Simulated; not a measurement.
# C2H3BrFGa: trial inputs and their diagnosis

Aim: try 3 inputs for C2H3BrFGa as typed, read how each ends, and find what has to change.

Computed with an electronic-structure code, Gaussian basis. Level: the settings change from run to run.

## 1. The relaxed structure

The structure was relaxed beforehand with PBE0-D4 in a triple-zeta def2 set.

SMILES `C=[CH][Ga]([F])[Br]`, 8 atoms, charge 0, spin multiplicity 1.

Atoms are counted from 1 here; the program's logs count them from 0.

Bond lengths: C1–C2 1.331 Å, C1–H6 1.088 Å, C1–H7 1.086 Å, C2–Ga3 1.926 Å, C2–H8 1.086 Å, Ga3–F4 1.752 Å, Ga3–Br5 2.270 Å. Angles: C2–C1–H6 121.7°, C2–C1–H7 122.1°, H6–C1–H7 116.2°, C1–C2–Ga3 119.8°, C1–C2–H8 120.0°, Ga3–C2–H8 120.2°, C2–Ga3–F4 117.9°, C2–Ga3–Br5 128.3°, F4–Ga3–Br5 113.8°.

## 2. Try 1

The input, in.yaml:

```yaml
crystal:
  periodic: [false, false, false]
  atoms:
    - {symbol: C, position_ang: [-0.911132, -0.539458, 0.893425]}
    - {symbol: C, position_ang: [0.116588, 0.195981, 0.627847]}
    - {symbol: Ga, position_ang: [0.746631, 0.399494, -1.200176]}
    - {symbol: F, position_ang: [-0.173108, -0.683763, -2.213715]}
    - {symbol: Br, position_ang: [2.389575, 1.523307, -1.817183]}
    - {symbol: H, position_ang: [-1.359682, -0.687746, 2.006002]}
    - {symbol: H, position_ang: [-1.501794, -1.161688, 0.230116]}
    - {symbol: H, position_ang: [0.660621, 0.756551, 1.503518]}
basis:
  gaussian: {orbitals: def2-SVPD, nuclear_model: gaussian}
magnetization: {spin_polarized: true, initial_magnetization: 2}
hamiltonian: {xc: {name: HF}}
correlation: {method: mp2, frozen_orbitals: {C: 0}}
```

Command:

```bash
dft run in.yaml --threads 4 --pin off --events-out ev --progress --plain --max-ram 10444MiB
```

Output:

```text
Functional definition: HF
  name "HF"
  cite "Fock, Z. Phys. 61, 126 (1930) doi:10.1007/BF01340294"
  parent pbe
  exchange = exact_x
  correlation = 0
Error: "frozen_orbitals" has no count for Ga
```

Run time: 0.05 s. Hardware: 4 threads of Arm Neoverse V1, shared host.

What is wrong: Refused before any calculation. Frozen orbitals are typed for one element alone, and the program wants a count for each. It also asks for charge 0 and multiplicity 3, another species or state than the molecule above. Its coordinates are also moved off the relaxed structure (shortest distance 1.08 Å, against 1.09 Å), and have to be restored too. To mend it, leave frozen_orbitals out, or give every element a count that its core really has, and set charge and spin to those of the species named.

## 3. Try 2

The input, in.yaml:

```yaml
crystal:
  periodic: [false, false, false]
  atoms:
    - {symbol: C, position_ang: [-0.928545, -0.539636, 1.011014]}
    - {symbol: C, position_ang: [0.123706, 0.211397, 0.695674]}
    - {symbol: Ga, position_ang: [0.693445, 0.338323, -1.140078]}
    - {symbol: F, position_ang: [-0.213041, -0.556908, -2.342776]}
    - {symbol: Br, position_ang: [2.430813, 1.522657, -1.995595]}
    - {symbol: H, position_ang: [-1.276777, -0.633397, 2.037007]}
    - {symbol: H, position_ang: [-1.488454, -1.093106, 0.262987]}
    - {symbol: H, position_ang: [0.658853, 0.750660, 1.471766]}
basis:
  gaussian: {orbitals: aug-pcseg-2, fitting: {mean_field: def2-universal-jkfit}, point_charges: [{charge: -1.00, position_ang: [5.597, -0.523, -0.247]}]}
hamiltonian: {xc: {name: HF}}
correlation: {active_space: {window: {electrons: 6, orbitals: 2}}}
accuracy: high
output: {forces: true}
```

The command is unchanged.

Output:

```text
Functional definition: HF
  name "HF"
  cite "Fock, Z. Phys. 61, 126 (1930) doi:10.1007/BF01340294"
  parent pbe
  exchange = exact_x
  correlation = 0
813 factors; integrals over basis functions are off by at most 1.0e0 eV
mean field evaluation 1: about -127148.9617 eV, gradient 4.2e1 eV
mean field evaluation 2: about -127151.6516 eV, gradient 2.7e1 eV
mean field evaluation 4: about -127152.7372 eV, gradient 1.2e0 eV
mean field evaluation 8: about -127152.7427 eV, gradient 1.1e-8 eV
mean field -127152.74271828 eV, -4672.7771076721 hartree, gradient 1.1e-8 eV, S^2 0.000000; 0 other end points of the search recorded, 0 dependent functions left out
reference -127152.74271828 eV, -4672.7771076721 hartree; 45, 45 occupied and 280, 280 virtual orbitals, 813 factors
Error: 6 electrons in 2 orbitals form no window around the highest filled level of the reference
```

It took 7.5 s on 4 threads of Arm Neoverse V1, shared host; peak memory 0.72 GiB.

**Diagnosis.** The run stopped with an error. The active space doesn't fit the electrons. Cure: choose a window whose electrons and orbitals fit the reference, and remove the point charge.

## 4. Try 3

The input, in.yaml:

```yaml
crystal:
  periodic: [false, false, false]
  atoms:
    - {symbol: C, position_ang: [-0.908411, -0.582215, 0.853966]}
    - {symbol: C, position_ang: [0.122848, 0.278255, 0.651509]}
    - {symbol: D, position_ang: [0.688495, 0.357021, -1.329353]}
    - {symbol: F, position_ang: [-0.239217, -0.582372, -2.138925]}
    - {symbol: Br, position_ang: [2.295085, 1.463229, -2.174512]}
    - {symbol: H, position_ang: [-1.211764, -0.544363, 1.985417]}
    - {symbol: H, position_ang: [-1.552372, -0.878707, 0.106527]}
    - {symbol: H, position_ang: [0.702685, 0.825095, 1.564177]}
basis:
  gaussian: {orbitals: def2-TZVP, point_charges: [{charge: 1.00, position_ang: [6.914, 0.343, 0.273]}]}
total_charge: 1
magnetization: {spin_polarized: true, initial_magnetization: 1}
hamiltonian: {xc: {name: revPBE0}, dispersion: d3bjatm}
output: {forces: true}
```

Same command.

Output:

```text
Error: YAML parse error: error: line 6 column 16: `D` is not an element symbol (H … Og, case-exact)
 --> <input>:6:16
  |
4 |     - {symbol: C, position_ang: [-0.908411, -0.582215, 0.853966]}
5 |     - {symbol: C, position_ang: [0.122848, 0.278255, 0.651509]}
6 |     - {symbol: D, position_ang: [0.688495, 0.357021, -1.329353]}
  |                ^ `D` is not an element symbol (H … Og, case-exact)
7 |     - {symbol: F, position_ang: [-0.239217, -0.582372, -2.138925]}
8 |     - {symbol: Br, position_ang: [2.295085, 1.463229, -2.174512]}
  |
```

It took 0.05 s on 4 threads of Arm Neoverse V1, shared host.

Diagnosis: The program refused the input. An element symbol is wrong. It also asks for charge 1 and multiplicity 2, another species or state than the molecule above. Its coordinates are also moved off the relaxed structure (shortest distance 1.03 Å, against 1.09 Å), and have to be restored too. Fix: correct the symbol, and remove the point charge, and set charge and spin to those of the species named.

## 5. How the tries ended

| try | level | ended | cause | time |
| --- | --- | --- | --- | --- |
| 1 | MP2/def2-SVPD | refused | frozen orbitals are typed for one element alone, and the program wants a count for each | 0.05 s |
| 2 | HF/aug-pcseg-2 | stopped by an error | the active space doesn't fit the electrons | 7.5 s |
| 3 | revPBE0/def2-TZVP | refused | an element symbol is wrong | 0.05 s |

**Reading.** 2 refused, 1 stopped by an error. A refusal costs next to no computing time.
